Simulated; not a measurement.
# C₈H₂₀Si: one molecule under many settings

How do the results and run time of C₈H₂₀Si respond when the settings are drawn wide?

Method: the settings change from run to run; program: unnamed code, Gaussian basis.

### Step 1. The molecule

The structure was relaxed beforehand with PBE0-D4 in a triple-zeta def2 set.

SMILES `CC(C)C[SiH2]CC(C)C`, 29 atoms, charge 0, spin multiplicity 1.

Atoms are counted from 1 here; the program's logs count them from 0.

Bond lengths: C1–C2 1.522 Å, C1–H10 1.095 Å, C1–H11 1.093 Å, C1–H12 1.093 Å, C2–C3 1.522 Å, C2–C4 1.531 Å, C2–H13 1.098 Å, C3–H14 1.093 Å, C3–H15 1.095 Å, C3–H16 1.094 Å, C4–Si5 1.881 Å, C4–H17 1.098 Å, C4–H18 1.098 Å, Si5–C6 1.881 Å, Si5–H19 1.491 Å, Si5–H20 1.493 Å, C6–C7 1.531 Å, C6–H21 1.098 Å and more. Angles: C2–C1–H10 110.6°, C2–C1–H11 111.1°, C2–C1–H12 112.0°, H10–C1–H11 107.7°, H10–C1–H12 107.5°, H11–C1–H12 107.8°, C1–C2–C3 110.6°, C1–C2–C4 111.7°, C1–C2–H13 107.8°, C3–C2–C4 110.8°, C3–C2–H13 107.8°, C4–C2–H13 107.8°, C2–C3–H14 111.3°, C2–C3–H15 110.6°, C2–C3–H16 111.4°, H14–C3–H15 107.7°, H14–C3–H16 108.0°, H15–C3–H16 107.7° and more.

### Step 2. wB97M-V/STO-3G

This run has charge +1, multiplicity 2, finite nuclei, relativity set to none.

The input, in.yaml:

```yaml
crystal:
  periodic: [false, false, false]
  atoms:
    - {symbol: C, position_ang: [-0.147732, 2.092027, -2.534091]}
    - {symbol: C, position_ang: [-1.252224, 1.176128, -2.025924]}
    - {symbol: C, position_ang: [-1.833019, 0.353233, -3.167565]}
    - {symbol: C, position_ang: [-0.760764, 0.268449, -0.895557]}
    - {symbol: Si, position_ang: [-0.180788, 1.128031, 0.674049]}
    - {symbol: C, position_ang: [-0.026463, -0.107202, 2.084856]}
    - {symbol: C, position_ang: [0.774359, -1.378079, 1.787394]}
    - {symbol: C, position_ang: [0.711227, -2.344082, 2.962556]}
    - {symbol: C, position_ang: [2.220200, -1.064878, 1.429444]}
    - {symbol: H, position_ang: [0.693821, 1.504692, -2.916235]}
    - {symbol: H, position_ang: [-0.507322, 2.726604, -3.347998]}
    - {symbol: H, position_ang: [0.236889, 2.744788, -1.746785]}
    - {symbol: H, position_ang: [-2.055115, 1.808353, -1.624597]}
    - {symbol: H, position_ang: [-2.648959, -0.286683, -2.821561]}
    - {symbol: H, position_ang: [-1.065331, -0.293584, -3.604789]}
    - {symbol: H, position_ang: [-2.221280, 0.994403, -3.963811]}
    - {symbol: H, position_ang: [-1.566130, -0.417111, -0.601763]}
    - {symbol: H, position_ang: [0.051224, -0.370535, -1.267531]}
    - {symbol: H, position_ang: [1.113563, 1.833539, 0.449227]}
    - {symbol: H, position_ang: [-1.179526, 2.170469, 1.056131]}
    - {symbol: H, position_ang: [0.409904, 0.407271, 2.950831]}
    - {symbol: H, position_ang: [-1.046019, -0.379982, 2.384329]}
    - {symbol: H, position_ang: [0.313949, -1.874966, 0.923382]}
    - {symbol: H, position_ang: [-0.321754, -2.602424, 3.209304]}
    - {symbol: H, position_ang: [1.249054, -3.271327, 2.746218]}
    - {symbol: H, position_ang: [1.163601, -1.895692, 3.852930]}
    - {symbol: H, position_ang: [2.716979, -0.544488, 2.254612]}
    - {symbol: H, position_ang: [2.295844, -0.424671, 0.546751]}
    - {symbol: H, position_ang: [2.781917, -1.980183, 1.226693]}
basis:
  gaussian: {orbitals: STO-3G, nuclear_model: gaussian}
total_charge: 1
magnetization: {spin_polarized: true, initial_magnetization: 1}
hamiltonian: {xc: {name: wB97M-V}, pseudopotentials: {relativity: none}}
output: {forces: true}
```

Started as:

```
dft run in.yaml --threads 4 --pin off --events-out ev --progress --plain --max-ram 41984MiB --backend cpu
```

What it wrote, shortened:

```text
Functional definition: wB97M-V
  name "wB97M-V"
  cite "Mardirossian & Head-Gordon, J. Chem. Phys. 144, 214110 (2016) doi:10.1063/1.4952647"
  cite "Becke, J. Chem. Phys. 107, 8554 (1997) doi:10.1063/1.475007"
  cite "Vydrov & Van Voorhis, J. Chem. Phys. 133, 244103 (2010) doi:10.1063/1.3521275"
  # Of w^i u^j: cxij and so on, Table III.
[...]
  gx(w, u) = 1 - cx + cx01*u + cx10*w
  gss(w, u) = css00 + css04*u^4 + css10*w + css20*w^2 + css43*w^4*u^3
  gos(w, u) = cos00 + cos10*w + (cos20 + cos21*u)*w^2 + (cos60 + cos61*u)*w^6
[...]
      + integral(e_c_pw_mod_opposite_spin*gos(b97_w_opposite, b97_u_opposite)) + vv10(b, c)
959 factors; integrals over basis functions are off by at most 3.7e-5 eV
396 factors; integrals over basis functions are off by at most 1.8e-6 eV
[...]
mean field -16298.18852200 eV, -598.9473808745 hartree, gradient 2.3e-6 eV, S^2 0.754342; 6 other end points of the search recorded, 0 dependent functions left out
[...]
reference -16298.18856875 eV, -598.9473825924 hartree; 41, 40 occupied and 28, 29 virtual orbitals, 959 factors
Total energy: -16298.18856875 eV, -598.9473825924 hartree
Atom 0 at    -0.147732     2.092027    -2.534091 Å, force     0.963780     0.447714    -0.445859 eV/Å
Atom 1 at    -1.252224     1.176128    -2.025924 Å, force     0.081025     2.686660     1.504324 eV/Å
Atom 2 at    -1.833019     0.353233    -3.167565 Å, force    -0.354470    -2.042382    -0.677573 eV/Å
[...]
Atom 13 at    -2.648959    -0.286683    -2.821561 Å, force    -0.198934    -0.100301     0.080622 eV/Å
Atom 14 at    -1.065331    -0.293584    -3.604789 Å, force     0.148220    -0.069589    -0.058208 eV/Å
Atom 15 at    -2.221280     0.994403    -3.963811 Å, force     0.001303     0.558648     0.060506 eV/Å
Atom 16 at    -1.566130    -0.417111    -0.601763 Å, force    -0.196535    -0.083095     0.201615 eV/Å
Atom 17 at     0.051224    -0.370535    -1.267531 Å, force     0.446003    -0.030362     0.226380 eV/Å
Atom 18 at     1.113563     1.833539     0.449227 Å, force    -1.015609    -0.732821     0.130024 eV/Å
Atom 19 at    -1.179526     2.170469     1.056131 Å, force     0.746744    -1.004555    -0.284891 eV/Å
Atom 20 at     0.409904     0.407271     2.950831 Å, force     0.425110     1.075956    -0.187873 eV/Å
Atom 21 at    -1.046019    -0.379982     2.384329 Å, force    -0.364300    -0.004103    -0.224999 eV/Å
Atom 22 at     0.313949    -1.874966     0.923382 Å, force    -0.273847    -0.304795    -0.161537 eV/Å
Atom 23 at    -0.321754    -2.602424     3.209304 Å, force    -0.219518    -0.040995    -0.014402 eV/Å
Atom 24 at     1.249054    -3.271327     2.746218 Å, force     0.155235    -0.055758    -0.318361 eV/Å
Atom 25 at     1.163601    -1.895692     3.852930 Å, force     0.098214     0.093890     0.092363 eV/Å
Atom 26 at     2.716979    -0.544488     2.254612 Å, force     0.072490     0.033112     0.114282 eV/Å
Atom 27 at     2.295844    -0.424671     0.546751 Å, force    -0.065569     0.059948    -0.206313 eV/Å
Atom 28 at     2.781917    -1.980183     1.226693 Å, force    -0.010921    -0.165242    -0.016724 eV/Å
Dipole moment:    -0.265111     0.074719     0.176986 e Å
```

Run time: 37 s. Hardware: 4 threads, shared host; peak memory 0.81 GiB.

Largest force 4.973 eV/Å, ⟨S²⟩ 0.754.

### Step 3. B3LYP/def2-mTZVP

This run has high accuracy.

in.yaml: that of step 2 with these lines changed.

```diff
@@ -33,6 +33,5 @@
 basis:
-  gaussian: {orbitals: STO-3G, nuclear_model: gaussian}
-total_charge: 1
-magnetization: {spin_polarized: true, initial_magnetization: 1}
-hamiltonian: {xc: {name: wB97M-V}, pseudopotentials: {relativity: none}}
+  gaussian: {orbitals: def2-mTZVP}
+hamiltonian: {xc: {name: B3LYP}}
+accuracy: high
 output: {forces: true}
```

The command is unchanged.

What it wrote, shortened:

```text
Functional definition: B3LYP
  name "B3LYP"
  cite "Stephens, Devlin, Chabalowski & Frisch, J. Phys. Chem. 98, 11623 (1994) doi:10.1021/j100096a001"
  cite "Becke, Phys. Rev. A 38, 3098 (1988) doi:10.1103/PhysRevA.38.3098"
  cite "Lee, Yang & Parr, Phys. Rev. B 37, 785 (1988) doi:10.1103/PhysRevB.37.785"
  cite "Vosko, Wilk & Nusair, Can. J. Phys. 58, 1200 (1980) doi:10.1139/p80-159"
[...]
5269 factors; integrals over basis functions are off by at most 3.5e-8 eV
[...]
mean field -16504.21923935 eV, -606.5188700845 hartree, gradient 6.8e-8 eV, S^2 0.000000; 0 other end points of the search recorded, 0 dependent functions left out
[...]
reference -16504.21930981 eV, -606.5188726740 hartree; 41, 41 occupied and 193, 193 virtual orbitals, 5269 factors
Total energy: -16504.21930981 eV, -606.5188726740 hartree
[...]
Atom 19 at    -1.179526     2.170469     1.056131 Å, force     0.037197    -0.018328    -0.007560 eV/Å
Atom 20 at     0.409904     0.407271     2.950831 Å, force    -0.028229    -0.034592     0.005220 eV/Å
Atom 21 at    -1.046019    -0.379982     2.384329 Å, force     0.031011    -0.003199     0.029621 eV/Å
Atom 22 at     0.313949    -1.874966     0.923382 Å, force     0.017443    -0.009718     0.029589 eV/Å
Atom 23 at    -0.321754    -2.602424     3.209304 Å, force     0.026941    -0.018295     0.011013 eV/Å
Atom 24 at     1.249054    -3.271327     2.746218 Å, force    -0.019794    -0.000198     0.026140 eV/Å
Atom 25 at     1.163601    -1.895692     3.852930 Å, force    -0.014728    -0.037299    -0.002800 eV/Å
Atom 26 at     2.716979    -0.544488     2.254612 Å, force     0.018017    -0.012903    -0.032721 eV/Å
Atom 27 at     2.295844    -0.424671     0.546751 Å, force     0.047019    -0.049686     0.035709 eV/Å
Atom 28 at     2.781917    -1.980183     1.226693 Å, force     0.013528     0.029167    -0.006626 eV/Å
Dipole moment:    -0.042176    -0.160808    -0.018482 e Å
```

Wall time 30 s (4 threads, shared host); peak memory 2.1 GiB.

Largest force 0.338 eV/Å, dipole 0.80 D.

### Step 4. r2SCAN0/aug-cc-pVTZ

This run has the search for lower states set to light.

in.yaml: that of step 3 with these lines changed.

```diff
@@ -33,5 +33,5 @@
 basis:
-  gaussian: {orbitals: def2-mTZVP}
-hamiltonian: {xc: {name: B3LYP}}
-accuracy: high
+  gaussian: {orbitals: aug-cc-pVTZ}
+hamiltonian: {xc: {name: r2SCAN0}}
+scf: {lower_state_search: light}
 output: {forces: true}
```

Started as:

```
dft run in.yaml --threads 4 --pin off --events-out ev --progress --plain --max-ram 41984MiB --backend cuda --devices 0, --max-vram 37GiB
```

What it wrote, shortened:

```text
Functional definition: r2SCAN0
  name "r2SCAN0"
  cite "Bursch, Neugebauer, Ehlert & Grimme, J. Chem. Phys. 156, 134105 (2022) doi:10.1063/5.0086040"
  cite "Furness, Kaplan, Ning, Perdew & Sun, J. Phys. Chem. Lett. 11, 8208 (2020) doi:10.1021/acs.jpclett.0c02405"
  cite "Furness, Kaplan, Ning, Perdew & Sun, J. Phys. Chem. Lett. 11, 9248 (2020) doi:10.1021/acs.jpclett.0c03077"
  parent r2scan
[...]
3210 factors; their error is unknown
[...]
mean field -16497.62418812 eV, -606.2765064220 hartree, gradient 6.8e-5 eV, S^2 0.000000; 0 other end points of the search recorded, 0 dependent functions left out
[...]
reference -16497.62421527 eV, -606.2765074199 hartree; 41, 41 occupied and 837, 837 virtual orbitals, 3210 factors
Total energy: -16497.62421527 eV, -606.2765074199 hartree
Atom 0 at    -0.147732     2.092027    -2.534091 Å, force     0.085562     0.072391    -0.044052 eV/Å
[...]
Atom 19 at    -1.179526     2.170469     1.056131 Å, force     0.047632    -0.045305    -0.023583 eV/Å
Atom 20 at     0.409904     0.407271     2.950831 Å, force    -0.060914    -0.091524    -0.123220 eV/Å
Atom 21 at    -1.046019    -0.379982     2.384329 Å, force     0.160744     0.032255    -0.040486 eV/Å
Atom 22 at     0.313949    -1.874966     0.923382 Å, force     0.069102     0.077072     0.132053 eV/Å
Atom 23 at    -0.321754    -2.602424     3.209304 Å, force     0.169926     0.047286    -0.043085 eV/Å
Atom 24 at     1.249054    -3.271327     2.746218 Å, force    -0.084712     0.154101     0.031495 eV/Å
Atom 25 at     1.163601    -1.895692     3.852930 Å, force    -0.069573    -0.062682    -0.148274 eV/Å
Atom 26 at     2.716979    -0.544488     2.254612 Å, force    -0.087553    -0.081445    -0.123529 eV/Å
Atom 27 at     2.295844    -0.424671     0.546751 Å, force    -0.016070    -0.108130     0.142420 eV/Å
Atom 28 at     2.781917    -1.980183     1.226693 Å, force    -0.096431     0.146552     0.037154 eV/Å
Dipole moment:    -0.039688    -0.165500    -0.023949 e Å
```

Run time: 7.5 s. Hardware: 1 × H100 (card shared with other runs) with 4 threads, shared host; peak host memory 1.7 GiB.

Largest force 0.184 eV/Å, dipole 0.83 D.

### Step 5. rPW86-PBE/aug-pcseg-2

Options: charge +1, multiplicity 2, density fitting with def2-universal-jkfit, the search for lower states set to full.

in.yaml: that of step 4 with these lines changed.

```diff
@@ -33,5 +33,6 @@
 basis:
-  gaussian: {orbitals: aug-cc-pVTZ}
-hamiltonian: {xc: {name: r2SCAN0}}
-scf: {lower_state_search: light}
-output: {forces: true}
+  gaussian: {orbitals: aug-pcseg-2, fitting: {mean_field: def2-universal-jkfit}}
+total_charge: 1
+magnetization: {spin_polarized: true, initial_magnetization: 1}
+hamiltonian: {xc: {name: rPW86-PBE}}
+scf: {lower_state_search: full}
```

The command is unchanged.

What it wrote, shortened:

```text
Functional definition: rPW86-PBE
  name "rPW86-PBE"
  cite "Murray, Lee & Langreth, J. Chem. Theory Comput. 5, 2754 (2009) doi:10.1021/ct900365q"
  cite "Perdew, Burke & Ernzerhof, Phys. Rev. Lett. 77, 3865 (1996) doi:10.1103/PhysRevLett.77.3865"
  parent pbe
[...]
1088 factors; integrals over basis functions are off by at most 1.2e0 eV
[...]
mean field -16524.20472413 eV, -607.2533231036 hartree, gradient 6.4e-6 eV, S^2 0.751648; 12 other end points of the search recorded, 0 dependent functions left out
reference -16524.20494595 eV, -607.2533312553 hartree; 41, 40 occupied and 837, 838 virtual orbitals, 1088 factors
Total energy: -16524.20494595 eV, -607.2533312553 hartree
```

Wall time 35 s (1 × H100 (card shared with other runs) with 4 threads, shared host); peak host memory 2.3 GiB.

⟨S²⟩ 0.752.

### Step 6. revPBE0/def2-TZVPP

Set apart from the defaults: D4 dispersion, high accuracy.

in.yaml: that of step 5 with these lines changed.

```diff
@@ -33,6 +33,4 @@
 basis:
-  gaussian: {orbitals: aug-pcseg-2, fitting: {mean_field: def2-universal-jkfit}}
-total_charge: 1
-magnetization: {spin_polarized: true, initial_magnetization: 1}
-hamiltonian: {xc: {name: rPW86-PBE}}
-scf: {lower_state_search: full}
+  gaussian: {orbitals: def2-TZVPP}
+hamiltonian: {xc: {name: revPBE0}, dispersion: d4}
+accuracy: high
```

Launched as before.

What it wrote, shortened:

```text
Functional definition: revPBE0
  name "revPBE0"
  cite "Zhang & Yang, Phys. Rev. Lett. 80, 890 (1998) doi:10.1103/PhysRevLett.80.890"
  cite "Adamo & Barone, J. Chem. Phys. 110, 6158 (1999) doi:10.1063/1.478522"
  cite "Perdew, Burke & Ernzerhof, Phys. Rev. Lett. 77, 3865 (1996) doi:10.1103/PhysRevLett.77.3865"
[...]
10502 factors; integrals over basis functions are off by at most 1.3e-7 eV
[...]
mean field -16499.53274996 eV, -606.3466447760 hartree, gradient 8.7e-9 eV, S^2 0.000000; 0 other end points of the search recorded, 0 dependent functions left out
reference -16499.53275580 eV, -606.3466449906 hartree; 41, 41 occupied and 529, 529 virtual orbitals, 10502 factors
Total energy: -16501.13105005 eV, -606.4053812210 hartree
```

Wall time 19 s (1 × H100 (card shared with other runs) with 4 threads, shared host); peak host memory 2.8 GiB.

### Step 7. BHLYP/STO-3G

Set apart from the defaults: a grid of angular degree 23, finite nuclei, the search for lower states set to full.

in.yaml: that of step 6 with these lines changed.

```diff
@@ -33,4 +33,5 @@
 basis:
-  gaussian: {orbitals: def2-TZVPP}
-hamiltonian: {xc: {name: revPBE0}, dispersion: d4}
-accuracy: high
+  gaussian: {orbitals: STO-3G, final_grid: {core_spheres: 8, valence_spheres: 7, degree: 23}, nuclear_model: gaussian}
+hamiltonian: {xc: {name: BHLYP}}
+scf: {lower_state_search: full}
+output: {forces: true}
```

Started as:

```
dft run in.yaml --threads 4 --pin off --events-out ev --progress --plain --max-ram 41984MiB --backend cpu
```

What it wrote, shortened:

```text
Functional definition: BHLYP
  name "BHLYP"
  cite "Becke, J. Chem. Phys. 98, 1372 (1993) doi:10.1063/1.464304"
  cite "Becke, Phys. Rev. A 38, 3098 (1988) doi:10.1103/PhysRevA.38.3098"
  cite "Lee, Yang & Parr, Phys. Rev. B 37, 785 (1988) doi:10.1103/PhysRevB.37.785"
[...]
960 factors; integrals over basis functions are off by at most 3.6e-5 eV
[...]
mean field -16303.47021323 eV, -599.1414794473 hartree, gradient 2.6e-5 eV, S^2 0.000000; 0 other end points of the search recorded, 0 dependent functions left out
[...]
reference -16303.47034285 eV, -599.1414842108 hartree; 41, 41 occupied and 28, 28 virtual orbitals, 960 factors
Total energy: -16303.47034285 eV, -599.1414842108 hartree
Atom 0 at    -0.147732     2.092027    -2.534091 Å, force     0.904902     0.589969    -0.489902 eV/Å
Atom 1 at    -1.252224     1.176128    -2.025924 Å, force    -0.640588     0.482718     0.646678 eV/Å
[...]
Atom 19 at    -1.179526     2.170469     1.056131 Å, force     0.958026    -1.062085    -0.334960 eV/Å
Atom 20 at     0.409904     0.407271     2.950831 Å, force    -0.035871    -0.174510    -0.179251 eV/Å
Atom 21 at    -1.046019    -0.379982     2.384329 Å, force     0.252209    -0.106766    -0.024018 eV/Å
Atom 22 at     0.313949    -1.874966     0.923382 Å, force     0.017765    -0.022409     0.017693 eV/Å
Atom 23 at    -0.321754    -2.602424     3.209304 Å, force     0.040460     0.037632    -0.066722 eV/Å
Atom 24 at     1.249054    -3.271327     2.746218 Å, force    -0.030152     0.074184    -0.035438 eV/Å
Atom 25 at     1.163601    -1.895692     3.852930 Å, force    -0.045396    -0.047012    -0.089165 eV/Å
Atom 26 at     2.716979    -0.544488     2.254612 Å, force    -0.062786    -0.078630    -0.067415 eV/Å
Atom 27 at     2.295844    -0.424671     0.546751 Å, force    -0.087976    -0.077247     0.042635 eV/Å
Atom 28 at     2.781917    -1.980183     1.226693 Å, force    -0.064510     0.027024     0.015086 eV/Å
Dipole moment:    -0.014100    -0.044688     0.014202 e Å
```

It took 2 s on 4 threads, shared host.

Largest force 1.755 eV/Å, dipole 0.24 D.

### Step 8. HF/6-31++G**

Options: atoms shaken by 0.08 Å, a grid of angular degree 23.

The input, in.yaml:

```yaml
crystal:
  periodic: [false, false, false]
  atoms:
    - {symbol: C, position_ang: [-0.041267, 2.272657, -2.597284]}
    - {symbol: C, position_ang: [-1.242958, 1.165347, -1.953886]}
    - {symbol: C, position_ang: [-1.681888, 0.148411, -3.225955]}
    - {symbol: C, position_ang: [-0.807838, 0.274018, -0.872899]}
    - {symbol: Si, position_ang: [-0.275675, 1.123058, 0.653899]}
    - {symbol: C, position_ang: [-0.166645, -0.179128, 2.134656]}
    - {symbol: C, position_ang: [0.843792, -1.347687, 1.839113]}
    - {symbol: C, position_ang: [0.870482, -2.290600, 3.001464]}
    - {symbol: C, position_ang: [2.212393, -1.005507, 1.564081]}
    - {symbol: H, position_ang: [0.687107, 1.376088, -2.955058]}
    - {symbol: H, position_ang: [-0.417440, 2.704744, -3.331058]}
    - {symbol: H, position_ang: [0.247013, 2.849826, -1.649827]}
    - {symbol: H, position_ang: [-2.051594, 1.657914, -1.522451]}
    - {symbol: H, position_ang: [-2.792058, -0.368854, -2.929437]}
    - {symbol: H, position_ang: [-1.031043, -0.161350, -3.525816]}
    - {symbol: H, position_ang: [-2.323702, 0.999459, -3.908479]}
    - {symbol: H, position_ang: [-1.579763, -0.381233, -0.504474]}
    - {symbol: H, position_ang: [-0.179041, -0.359509, -1.418164]}
    - {symbol: H, position_ang: [1.235131, 1.796299, 0.501668]}
    - {symbol: H, position_ang: [-1.051553, 2.140697, 1.063942]}
    - {symbol: H, position_ang: [0.469545, 0.375564, 2.949411]}
    - {symbol: H, position_ang: [-0.967651, -0.219428, 2.265037]}
    - {symbol: H, position_ang: [0.251387, -1.868772, 1.001660]}
    - {symbol: H, position_ang: [-0.409026, -2.645934, 3.257876]}
    - {symbol: H, position_ang: [1.203192, -3.313998, 2.752106]}
    - {symbol: H, position_ang: [1.146149, -1.980860, 3.857962]}
    - {symbol: H, position_ang: [2.810324, -0.348022, 2.275305]}
    - {symbol: H, position_ang: [2.300942, -0.568778, 0.543938]}
    - {symbol: H, position_ang: [2.801362, -2.086146, 1.248338]}
basis:
  gaussian: {orbitals: "6-31++G**", final_grid: {core_spheres: 8, valence_spheres: 7, degree: 23}}
hamiltonian: {xc: {name: HF}}
output: {forces: true}
```

The command is unchanged.

What it wrote, shortened:

```text
Functional definition: HF
  name "HF"
  cite "Fock, Z. Phys. 61, 126 (1930) doi:10.1007/BF01340294"
  parent pbe
[...]
2683 factors; integrals over basis functions are off by at most 1.2e-3 eV
[...]
mean field -16410.12077680 eV, -603.0608153681 hartree, gradient 1.3e-5 eV, S^2 0.000000; 0 other end points of the search recorded, 0 dependent functions left out
[...]
reference -16410.12077680 eV, -603.0608153681 hartree; 41, 41 occupied and 254, 254 virtual orbitals, 2683 factors
Total energy: -16410.12077680 eV, -603.0608153681 hartree
Atom 0 at    -0.041267     2.272657    -2.597284 Å, force     2.266987    -9.573802     9.634411 eV/Å
Atom 1 at    -1.242958     1.165347    -1.953886 Å, force     0.441309    -0.237489    -4.432642 eV/Å
Atom 2 at    -1.681888     0.148411    -3.225955 Å, force   -30.448230    17.719242    12.784636 eV/Å
[...]
Atom 19 at    -1.051553     2.140697     1.063942 Å, force    -2.418527     2.537846     0.730164 eV/Å
Atom 20 at     0.469545     0.375564     2.949411 Å, force    -2.296446    -0.470182    -1.057197 eV/Å
Atom 21 at    -0.967651    -0.219428     2.265037 Å, force   -22.330734    -3.164851     5.009303 eV/Å
Atom 22 at     0.251387    -1.868772     1.001660 Å, force     2.100663     0.241945     0.832872 eV/Å
Atom 23 at    -0.409026    -2.645934     3.257876 Å, force     3.787724     1.293217    -0.653165 eV/Å
Atom 24 at     1.203192    -3.313998     2.752106 Å, force     0.662983     0.965367     0.211511 eV/Å
Atom 25 at     1.146149    -1.980860     3.857962 Å, force     2.712161     2.537765     6.055060 eV/Å
Atom 26 at     2.810324    -0.348022     2.275305 Å, force    -1.145810    -1.381039    -0.758075 eV/Å
Atom 27 at     2.300942    -0.568778     0.543938 Å, force    -0.008207     0.417861     1.006688 eV/Å
Atom 28 at     2.801362    -2.086146     1.248338 Å, force    -1.352269     3.225932     1.840319 eV/Å
Dipole moment:    -0.188112    -0.030180    -0.111933 e Å
```

Wall time 15 s (4 threads, shared host); peak memory 1.3 GiB.

Largest force 37.477 eV/Å, dipole 1.06 D.

[end of part 1 of 2]

Hardware for the timed runs behind this: 4 threads (processor not recorded), plus one NVIDIA H100 GPU for 5 of the runs. Some GPUs were shared with other jobs. The program was a development build.
